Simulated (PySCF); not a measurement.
# SnF: changing the method

Starting from one script, swap the method and compare what comes out for SnF.

Method: method and basis as typed in the scripts; program: PySCF 2.14.0.

1 further run of the same task is left out (for a known fault of the program).

## (1) Starting geometry

SnF: 2 atoms, charge 0, spin multiplicity 2.

Bond lengths: Sn1–F2 1.965 Å.

## (2) The base run

File input.py:

```python
from pyscf import gto, scf

mol = gto.M(
    atom='Sn 0 0 0; F 0 0 1.965',
    basis='def2-svp',
    ecp={'Sn': 'def2-svp'},
    charge=0,
    spin=1,
    verbose=4,
)
mf = scf.UHF(mol)
mf.kernel()
mf.stability(internal=True, external=True)
mf.dip_moment()
print('orbital energies (hartree):', [e[max(0, n-3):n+3].round(4) for e, n in zip(mf.mo_energy, mol.nelec)])
```

Launch:

```bash
OMP_NUM_THREADS=1 python input.py
```

Standard output:

```text
PySCF version 2.14.0

[INPUT] verbose = 4
[INPUT] num. atoms = 2
[INPUT] num. electrons = 31
[INPUT] charge = 0
[INPUT] spin (= nelec alpha-beta = 2S) = 1
[INPUT] symmetry False subgroup None
[INPUT] Mole.unit = angstrom
[INPUT] Symbol           X                Y                Z      unit          X                Y                Z       unit  Magmom
[INPUT]  1 Sn     0.000000000000   0.000000000000   0.000000000000 AA    0.000000000000   0.000000000000   0.000000000000 Bohr   0.0
[INPUT]  2 F      0.000000000000   0.000000000000   1.965000000000 AA    0.000000000000   0.000000000000   3.713311834770 Bohr   0.0

nuclear repulsion = 53.3216731614046
number of shells = 16
number of NR pGTOs = 85
number of NR cGTOs = 40
basis = def2-svp
ecp = {'Sn': 'def2-svp'}

******** <class 'pyscf.scf.uhf.UHF'> ********
method = UHF
initial guess = minao
damping factor = 0
level_shift factor = 0
DIIS = <class 'pyscf.scf.diis.CDIIS'>
diis_start_cycle = 1
diis_space = 8
diis_damp = 0
SCF conv_tol = 1e-09
SCF conv_tol_grad = None
SCF max_cycles = 50
direct_scf = True
direct_scf_tol = 1e-13
number electrons alpha = 16  beta = 15
Set gradient conv threshold to 3.16228e-05
init E= -289.264757312894

[... the frontier-level lines of each cycle are left out ...]

cycle= 1 E= -312.392135964003  delta_E= -23.1  |g|= 0.916  |ddm|= 4.21
cycle= 2 E= -312.706176629332  delta_E= -0.314  |g|= 0.271  |ddm|= 1.92
cycle= 3 E= -312.721615164089  delta_E= -0.0154  |g|= 0.0479  |ddm|= 0.161
cycle= 4 E= -312.722569485586  delta_E= -0.000954  |g|= 0.0237  |ddm|= 0.0685
cycle= 5 E= -312.722819515024  delta_E= -0.00025  |g|= 0.00428  |ddm|= 0.026
cycle= 6 E= -312.722858157623  delta_E= -3.86e-05  |g|= 0.00122  |ddm|= 0.0208
cycle= 7 E= -312.722862286516  delta_E= -4.13e-06  |g|= 0.000535  |ddm|= 0.00537
cycle= 8 E= -312.72286329606  delta_E= -1.01e-06  |g|= 0.00023  |ddm|= 0.00248
cycle= 9 E= -312.722863493541  delta_E= -1.97e-07  |g|= 6.56e-05  |ddm|= 0.00142
cycle= 10 E= -312.722863503911  delta_E= -1.04e-08  |g|= 2.28e-05  |ddm|= 0.000315
cycle= 11 E= -312.722863504858  delta_E= -9.47e-10  |g|= 8.4e-06  |ddm|= 5.94e-05
Extra cycle  E= -312.72286350496  delta_E= -1.02e-10  |g|= 5.17e-06  |ddm|= 1.89e-05
converged SCF energy = -312.72286350496  <S^2> = 0.76260655  2S+1 = 2.0125671
uhf_internal: lowest eigs of H = [1.58725890e-06 1.37303499e-01 2.11982975e-01]
<class 'pyscf.scf.uhf.UHF'> wavefunction is stable in the internal stability analysis
uhf_real2complex: lowest eigs of H = [0.00846412 0.11720791 0.18674302]
<class 'pyscf.scf.uhf.UHF'> wavefunction is stable in the real -> complex stability analysis
uhf_external: lowest eigs of H = [-4.01109477e-03  5.98804167e-06  6.49348973e-02]
<class 'pyscf.scf.uhf.UHF'> wavefunction has an UHF/UKS -> GHF/GKS instability
Dipole moment(X, Y, Z, Debye): -0.00000, -0.00000, -3.20786
orbital energies (hartree): [array([-0.5622, -0.4682, -0.264 , -0.0066,  0.0901,  0.2595]), array([-0.5615, -0.5575, -0.4222,  0.0068,  0.0469,  0.1063])]
```

It took 1.3 s on 1 thread of Intel Xeon Platinum 8488C, shared host; peak memory 0.12 GiB.

It gives: E(SCF) = -312.722864 Eh, 11 cycles, ⟨S²⟩ = 0.763, μ = 3.21 D, internal stable; real -> complex stable; UHF/UKS -> GHF/GKS unstable.

The bond length is a typed value, not an optimised one.

## (3) B3pw91 (UKS)

Variant 1 changes functional: none (Hartree–Fock) → b3pw91; SCF type: UHF → UKS; step after the SCF: stability → analyze.

input.py, as its differences from that of step 2:

```diff
@@ -1,2 +1,2 @@
-from pyscf import gto, scf
+from pyscf import gto, dft
 
@@ -10,5 +10,5 @@
 )
-mf = scf.UHF(mol)
+mf = dft.UKS(mol, xc='b3pw91')
 mf.kernel()
-mf.stability(internal=True, external=True)
+mf.mulliken_pop()
 mf.dip_moment()
```

Launch:

```bash
OMP_NUM_THREADS=1 python input.py
```

Standard output:

```text
PySCF version 2.14.0

[INPUT] verbose = 4
[INPUT] num. atoms = 2
[INPUT] num. electrons = 31
[INPUT] charge = 0
[INPUT] spin (= nelec alpha-beta = 2S) = 1
[INPUT] symmetry False subgroup None
[INPUT] Mole.unit = angstrom
[INPUT] Symbol           X                Y                Z      unit          X                Y                Z       unit  Magmom
[INPUT]  1 Sn     0.000000000000   0.000000000000   0.000000000000 AA    0.000000000000   0.000000000000   0.000000000000 Bohr   0.0
[INPUT]  2 F      0.000000000000   0.000000000000   1.965000000000 AA    0.000000000000   0.000000000000   3.713311834770 Bohr   0.0

nuclear repulsion = 53.3216731614046
number of shells = 16
number of NR pGTOs = 85
number of NR cGTOs = 40
basis = def2-svp
ecp = {'Sn': 'def2-svp'}

******** <class 'pyscf.dft.uks.UKS'> ********
method = UKS
initial guess = minao
damping factor = 0
level_shift factor = 0
DIIS = <class 'pyscf.scf.diis.CDIIS'>
diis_start_cycle = 1
diis_space = 8
diis_damp = 0
SCF conv_tol = 1e-09
SCF conv_tol_grad = None
SCF max_cycles = 50
direct_scf = True
direct_scf_tol = 1e-13
number electrons alpha = 16  beta = 15
XC library pyscf.dft.libxc version 7.0.0
    S. Lehtola, C. Steigemann, M. J.T. Oliveira, and M. A.L. Marques.,  SoftwareX 7, 1–5 (2018)
XC functionals = b3pw91
    A. D. Becke.,  J. Chem. Phys. 98, 5648 (1993)
radial grids:
    Treutler-Ahlrichs [JCP 102, 346 (1995); DOI:10.1063/1.469408] (M4) radial grids

becke partition: Becke, JCP 88, 2547 (1988); DOI:10.1063/1.454033
pruning grids: <function nwchem_prune>
grids dens level: 3
symmetrized grids: False
atomic radii adjust function: <function treutler_atomic_radii_adjust>
small_rho_cutoff = 0
Set gradient conv threshold to 3.16228e-05
tot grids = 36224
init E= -291.509997734447

[... the frontier-level lines of each cycle are left out ...]

cycle= 1 E= -313.544118723771  delta_E=  -22  |g|= 1.36  |ddm|=  4.7
cycle= 2 E= -313.860197559725  delta_E= -0.316  |g|= 0.929  |ddm|= 3.39
cycle= 3 E= -314.111863098276  delta_E= -0.252  |g|= 0.274  |ddm|= 1.17
cycle= 4 E= -314.129796755009  delta_E= -0.0179  |g|= 0.154  |ddm|= 0.267
cycle= 5 E= -314.138591915794  delta_E= -0.0088  |g|= 0.00602  |ddm|= 0.115
cycle= 6 E= -314.138609294625  delta_E= -1.74e-05  |g|= 0.000971  |ddm|= 0.00819
cycle= 7 E= -314.138610099897  delta_E= -8.05e-07  |g|= 0.000132  |ddm|= 0.00188
cycle= 8 E= -314.138610118939  delta_E= -1.9e-08  |g|= 4.97e-05  |ddm|= 0.000339
cycle= 9 E= -314.138610120979  delta_E= -2.04e-09  |g|= 7.52e-06  |ddm|= 8.65e-05
cycle= 10 E= -314.138610121075  delta_E= -9.58e-11  |g|= 4.08e-06  |ddm|= 2.13e-05
Extra cycle  E= -314.138610121058  delta_E= 1.68e-11  |g|= 8.49e-06  |ddm|= 1.04e-05
converged SCF energy = -314.138610121058  <S^2> = 0.75265069  2S+1 = 2.0026489
 ** Mulliken pop       alpha | beta **
pop of  0 Sn 4s        0.79987 | 0.79984
pop of  0 Sn 5s        0.21766 | 0.21797
pop of  0 Sn 6s        0.69107 | 0.70403
pop of  0 Sn 7s        0.26712 | 0.25189
pop of  0 Sn 4px       0.54878 | 0.54905
pop of  0 Sn 4py       0.53003 | 0.54911
pop of  0 Sn 4pz       0.54356 | 0.54373
pop of  0 Sn 5px       0.44943 | 0.44926
pop of  0 Sn 5py       0.47458 | 0.44968
pop of  0 Sn 5pz       0.45670 | 0.45669
pop of  0 Sn 6px       0.03486 | 0.02956
pop of  0 Sn 6py       0.49930 | 0.02354
pop of  0 Sn 6pz       0.15353 | 0.15098
pop of  0 Sn 7px       0.03070 | 0.02592
pop of  0 Sn 7py       0.49236 | 0.02292
pop of  0 Sn 7pz       0.02547 | 0.02622
pop of  0 Sn 4dxy      0.96970 | 0.97283
pop of  0 Sn 4dyz      0.97156 | 0.97413
pop of  0 Sn 4dz^2     0.97299 | 0.97423
pop of  0 Sn 4dxz      0.97221 | 0.97274
pop of  0 Sn 4dx2-y2    0.96993 | 0.97294
pop of  0 Sn 5dxy      0.03030 | 0.02719
pop of  0 Sn 5dyz      0.04777 | 0.04093
pop of  0 Sn 5dz^2     0.04014 | 0.03552
pop of  0 Sn 5dxz      0.04354 | 0.04279
pop of  0 Sn 5dx2-y2    0.03018 | 0.02784
pop of  1 F 1s        0.99509 | 0.99509
pop of  1 F 2s        0.56040 | 0.55855
pop of  1 F 3s        0.42176 | 0.42341
pop of  1 F 2px       0.55215 | 0.55501
pop of  1 F 2py       0.60055 | 0.56028
pop of  1 F 2pz       0.51878 | 0.52190
pop of  1 F 3px       0.37269 | 0.37537
pop of  1 F 3py       0.37889 | 0.37915
pop of  1 F 3pz       0.33508 | 0.33851
pop of  1 F 3dxy      0.00000 | 0.00000
pop of  1 F 3dyz      0.00031 | 0.00027
pop of  1 F 3dz^2     0.00066 | 0.00065
pop of  1 F 3dxz      0.00029 | 0.00028
pop of  1 F 3dx2-y2    0.00000 | 0.00000
In total            16.00000 | 15.00000
 ** Mulliken atomic charges   ( Nelec_alpha | Nelec_beta ) **
charge of  0Sn =      0.44513  (    11.26335     10.29152 )
charge of  1F =     -0.44513  (     4.73665      4.70848 )
Dipole moment(X, Y, Z, Debye):  0.00000,  0.00000, -2.67696
orbital energies (hartree): [array([-0.361 , -0.3402, -0.1681, -0.1127, -0.0206,  0.1416]), array([-0.3603, -0.3523, -0.3265, -0.1006, -0.0711, -0.008 ])]
```

It took 2.4 s on 1 thread of Intel Xeon Platinum 8488C, shared host; peak memory 0.17 GiB.

This run: E(SCF) = -314.138610 Eh, 10 cycles, ⟨S²⟩ = 0.753, μ = 2.68 D.

## (4) B3lyp5 (UKS)

Variant 2 changes functional: none (Hartree–Fock) → b3lyp5; SCF type: UHF → UKS; step after the SCF: stability → analyze.

input.py, as its differences from that of step 2:

```diff
@@ -1,2 +1,2 @@
-from pyscf import gto, scf
+from pyscf import gto, dft
 
@@ -10,5 +10,5 @@
 )
-mf = scf.UHF(mol)
+mf = dft.UKS(mol, xc='b3lyp5')
 mf.kernel()
-mf.stability(internal=True, external=True)
+mf.mulliken_pop()
 mf.dip_moment()
```

Launch:

```bash
OMP_NUM_THREADS=1 python input.py
```

Standard output:

```text
PySCF version 2.14.0

[INPUT] verbose = 4
[INPUT] num. atoms = 2
[INPUT] num. electrons = 31
[INPUT] charge = 0
[INPUT] spin (= nelec alpha-beta = 2S) = 1
[INPUT] symmetry False subgroup None
[INPUT] Mole.unit = angstrom
[INPUT] Symbol           X                Y                Z      unit          X                Y                Z       unit  Magmom
[INPUT]  1 Sn     0.000000000000   0.000000000000   0.000000000000 AA    0.000000000000   0.000000000000   0.000000000000 Bohr   0.0
[INPUT]  2 F      0.000000000000   0.000000000000   1.965000000000 AA    0.000000000000   0.000000000000   3.713311834770 Bohr   0.0

nuclear repulsion = 53.3216731614046
number of shells = 16
number of NR pGTOs = 85
number of NR cGTOs = 40
basis = def2-svp
ecp = {'Sn': 'def2-svp'}

******** <class 'pyscf.dft.uks.UKS'> ********
method = UKS
initial guess = minao
damping factor = 0
level_shift factor = 0
DIIS = <class 'pyscf.scf.diis.CDIIS'>
diis_start_cycle = 1
diis_space = 8
diis_damp = 0
SCF conv_tol = 1e-09
SCF conv_tol_grad = None
SCF max_cycles = 50
direct_scf = True
direct_scf_tol = 1e-13
number electrons alpha = 16  beta = 15
XC library pyscf.dft.libxc version 7.0.0
    S. Lehtola, C. Steigemann, M. J.T. Oliveira, and M. A.L. Marques.,  SoftwareX 7, 1–5 (2018)
XC functionals = b3lyp5
    P. A. M. Dirac.,  Math. Proc. Cambridge Philos. Soc. 26, 376 (1930)
    F. Bloch.,  Z. Phys. 57, 545 (1929)
    A. D. Becke.,  Phys. Rev. A 38, 3098 (1988)
    C. Lee, W. Yang, and R. G. Parr.,  Phys. Rev. B 37, 785 (1988)
    B. Miehlich, A. Savin, H. Stoll, and H. Preuss.,  Chem. Phys. Lett. 157, 200 (1989)
    S. H. Vosko, L. Wilk, and M. Nusair.,  Can. J. Phys. 58, 1200 (1980)
radial grids:
    Treutler-Ahlrichs [JCP 102, 346 (1995); DOI:10.1063/1.469408] (M4) radial grids

becke partition: Becke, JCP 88, 2547 (1988); DOI:10.1063/1.454033
pruning grids: <function nwchem_prune>
grids dens level: 3
symmetrized grids: False
atomic radii adjust function: <function treutler_atomic_radii_adjust>
small_rho_cutoff = 0
Set gradient conv threshold to 3.16228e-05
tot grids = 36224
init E= -291.41820751765

[... the frontier-level lines of each cycle are left out ...]

cycle= 1 E= -313.424445720393  delta_E=  -22  |g|= 1.35  |ddm|= 4.71
cycle= 2 E= -313.736551138273  delta_E= -0.312  |g|= 0.936  |ddm|= 3.48
cycle= 3 E= -314.000079704756  delta_E= -0.264  |g|= 0.249  |ddm|= 1.22
cycle= 4 E= -314.012250522738  delta_E= -0.0122  |g|= 0.162  |ddm|= 0.255
cycle= 5 E= -314.021910970814  delta_E= -0.00966  |g|= 0.00626  |ddm|= 0.117
cycle= 6 E= -314.021929274526  delta_E= -1.83e-05  |g|= 0.000974  |ddm|= 0.00812
cycle= 7 E= -314.021930075753  delta_E= -8.01e-07  |g|= 8.92e-05  |ddm|= 0.00179
cycle= 8 E= -314.021930082172  delta_E= -6.42e-09  |g|= 3.44e-05  |ddm|= 0.000209
cycle= 9 E= -314.021930082802  delta_E= -6.3e-10  |g|= 3.76e-06  |ddm|= 4.58e-05
Extra cycle  E= -314.021930082821  delta_E= -1.82e-11  |g|= 1.97e-06  |ddm|= 7.78e-06
converged SCF energy = -314.021930082821  <S^2> = 0.75185462  2S+1 = 2.0018538
 ** Mulliken pop       alpha | beta **
pop of  0 Sn 4s        0.79991 | 0.79991
pop of  0 Sn 5s        0.21774 | 0.21783
pop of  0 Sn 6s        0.69030 | 0.69416
pop of  0 Sn 7s        0.26859 | 0.26377
pop of  0 Sn 4px       0.54810 | 0.54888
pop of  0 Sn 4py       0.53079 | 0.54893
pop of  0 Sn 4pz       0.54355 | 0.54370
pop of  0 Sn 5px       0.45037 | 0.44950
pop of  0 Sn 5py       0.47364 | 0.44986
pop of  0 Sn 5pz       0.45678 | 0.45677
pop of  0 Sn 6px       0.04778 | 0.02961
pop of  0 Sn 6py       0.47609 | 0.02411
pop of  0 Sn 6pz       0.15090 | 0.14870
pop of  0 Sn 7px       0.04666 | 0.02920
pop of  0 Sn 7py       0.48777 | 0.02630
pop of  0 Sn 7pz       0.02573 | 0.02712
pop of  0 Sn 4dxy      0.96980 | 0.97240
pop of  0 Sn 4dyz      0.97174 | 0.97381
pop of  0 Sn 4dz^2     0.97302 | 0.97405
pop of  0 Sn 4dxz      0.97215 | 0.97260
pop of  0 Sn 4dx2-y2    0.96991 | 0.97245
pop of  0 Sn 5dxy      0.03020 | 0.02769
pop of  0 Sn 5dyz      0.04708 | 0.04139
pop of  0 Sn 5dz^2     0.03985 | 0.03604
pop of  0 Sn 5dxz      0.04355 | 0.04301
pop of  0 Sn 5dx2-y2    0.03014 | 0.02815
pop of  1 F 1s        0.99508 | 0.99507
pop of  1 F 2s        0.56126 | 0.55916
pop of  1 F 3s        0.41986 | 0.42143
pop of  1 F 2px       0.55439 | 0.55387
pop of  1 F 2py       0.60099 | 0.55874
pop of  1 F 2pz       0.52203 | 0.52353
pop of  1 F 3px       0.37112 | 0.37305
pop of  1 F 3py       0.37717 | 0.37659
pop of  1 F 3pz       0.33471 | 0.33741
pop of  1 F 3dxy      0.00000 | 0.00000
pop of  1 F 3dyz      0.00031 | 0.00028
pop of  1 F 3dz^2     0.00066 | 0.00065
pop of  1 F 3dxz      0.00029 | 0.00029
pop of  1 F 3dx2-y2    0.00000 | 0.00000
In total            16.00000 | 15.00000
 ** Mulliken atomic charges   ( Nelec_alpha | Nelec_beta ) **
charge of  0Sn =      0.43793  (    11.26214     10.29993 )
charge of  1F =     -0.43793  (     4.73786      4.70007 )
Dipole moment(X, Y, Z, Debye):  0.00000, -0.00000, -2.65279
orbital energies (hartree): [array([-0.3563, -0.3351, -0.1604, -0.1098, -0.0191,  0.1398]), array([-0.3551, -0.3472, -0.3231, -0.1019, -0.0751, -0.0114])]
```

It took 2.2 s on 1 thread of Intel Xeon Platinum 8488C, shared host; peak memory 0.17 GiB.

Result: E(SCF) = -314.021930 Eh, 9 cycles, ⟨S²⟩ = 0.752, μ = 2.65 D.

## (5) MP2

Variant 3 changes step after the SCF: stability → mp2; frozen orbitals: none → 5.

input.py, as its differences from that of step 2:

```diff
@@ -1,2 +1,2 @@
-from pyscf import gto, scf
+from pyscf import gto, scf, mp
 
@@ -12,3 +12,3 @@
 mf.kernel()
-mf.stability(internal=True, external=True)
+mp.MP2(mf, frozen=5).kernel()
 mf.dip_moment()
```

Launch:

```bash
OMP_NUM_THREADS=1 python input.py
```

Standard output:

```text
PySCF version 2.14.0

[INPUT] verbose = 4
[INPUT] num. atoms = 2
[INPUT] num. electrons = 31
[INPUT] charge = 0
[INPUT] spin (= nelec alpha-beta = 2S) = 1
[INPUT] symmetry False subgroup None
[INPUT] Mole.unit = angstrom
[INPUT] Symbol           X                Y                Z      unit          X                Y                Z       unit  Magmom
[INPUT]  1 Sn     0.000000000000   0.000000000000   0.000000000000 AA    0.000000000000   0.000000000000   0.000000000000 Bohr   0.0
[INPUT]  2 F      0.000000000000   0.000000000000   1.965000000000 AA    0.000000000000   0.000000000000   3.713311834770 Bohr   0.0

nuclear repulsion = 53.3216731614046
number of shells = 16
number of NR pGTOs = 85
number of NR cGTOs = 40
basis = def2-svp
ecp = {'Sn': 'def2-svp'}

******** <class 'pyscf.scf.uhf.UHF'> ********
method = UHF
initial guess = minao
damping factor = 0
level_shift factor = 0
DIIS = <class 'pyscf.scf.diis.CDIIS'>
diis_start_cycle = 1
diis_space = 8
diis_damp = 0
SCF conv_tol = 1e-09
SCF conv_tol_grad = None
SCF max_cycles = 50
direct_scf = True
direct_scf_tol = 1e-13
number electrons alpha = 16  beta = 15
Set gradient conv threshold to 3.16228e-05
init E= -289.264757312894

[... the frontier-level lines of each cycle are left out ...]

cycle= 1 E= -312.392135964003  delta_E= -23.1  |g|= 0.916  |ddm|= 4.21
cycle= 2 E= -312.706176629332  delta_E= -0.314  |g|= 0.271  |ddm|= 1.92
cycle= 3 E= -312.721615164089  delta_E= -0.0154  |g|= 0.0479  |ddm|= 0.161
cycle= 4 E= -312.722569485586  delta_E= -0.000954  |g|= 0.0237  |ddm|= 0.0685
cycle= 5 E= -312.722819515024  delta_E= -0.00025  |g|= 0.00428  |ddm|= 0.026
cycle= 6 E= -312.722858157623  delta_E= -3.86e-05  |g|= 0.00122  |ddm|= 0.0208
cycle= 7 E= -312.722862286516  delta_E= -4.13e-06  |g|= 0.000535  |ddm|= 0.00537
cycle= 8 E= -312.72286329606  delta_E= -1.01e-06  |g|= 0.00023  |ddm|= 0.00248
cycle= 9 E= -312.722863493541  delta_E= -1.97e-07  |g|= 6.56e-05  |ddm|= 0.00142
cycle= 10 E= -312.722863503911  delta_E= -1.04e-08  |g|= 2.28e-05  |ddm|= 0.000315
cycle= 11 E= -312.722863504858  delta_E= -9.47e-10  |g|= 8.4e-06  |ddm|= 5.94e-05
Extra cycle  E= -312.72286350496  delta_E= -1.02e-10  |g|= 5.17e-06  |ddm|= 1.89e-05
converged SCF energy = -312.72286350496  <S^2> = 0.76260655  2S+1 = 2.0125671

******** <class 'pyscf.mp.ump2.UMP2'> ********
nocc = (np.int64(11), np.int64(10)), nmo = (35, 35)
frozen orbitals 5
E(UMP2) = -312.981910286071  E_corr = -0.259046781111427
E(SCS-UMP2) = -312.972818212737  E_corr = -0.249954707777282
E_corr(same-spin) = -0.0702708802574196
E_corr(oppo-spin) = -0.188775900854008
Dipole moment(X, Y, Z, Debye): -0.00000, -0.00000, -3.20786
orbital energies (hartree): [array([-0.5622, -0.4682, -0.264 , -0.0066,  0.0901,  0.2595]), array([-0.5615, -0.5575, -0.4222,  0.0068,  0.0469,  0.1063])]
```

Run time: 0.96 s. Hardware: 1 thread of Intel Xeon Platinum 8488C, shared host.

Outcome: E(SCF) = -312.722864 Eh (no change), 11 cycles, E(MP2) − E(SCF) = -0.25905 Eh, ⟨S²⟩ = 0.763, μ = 3.21 D (of the SCF density).

(Continued in part 2 of 2.)
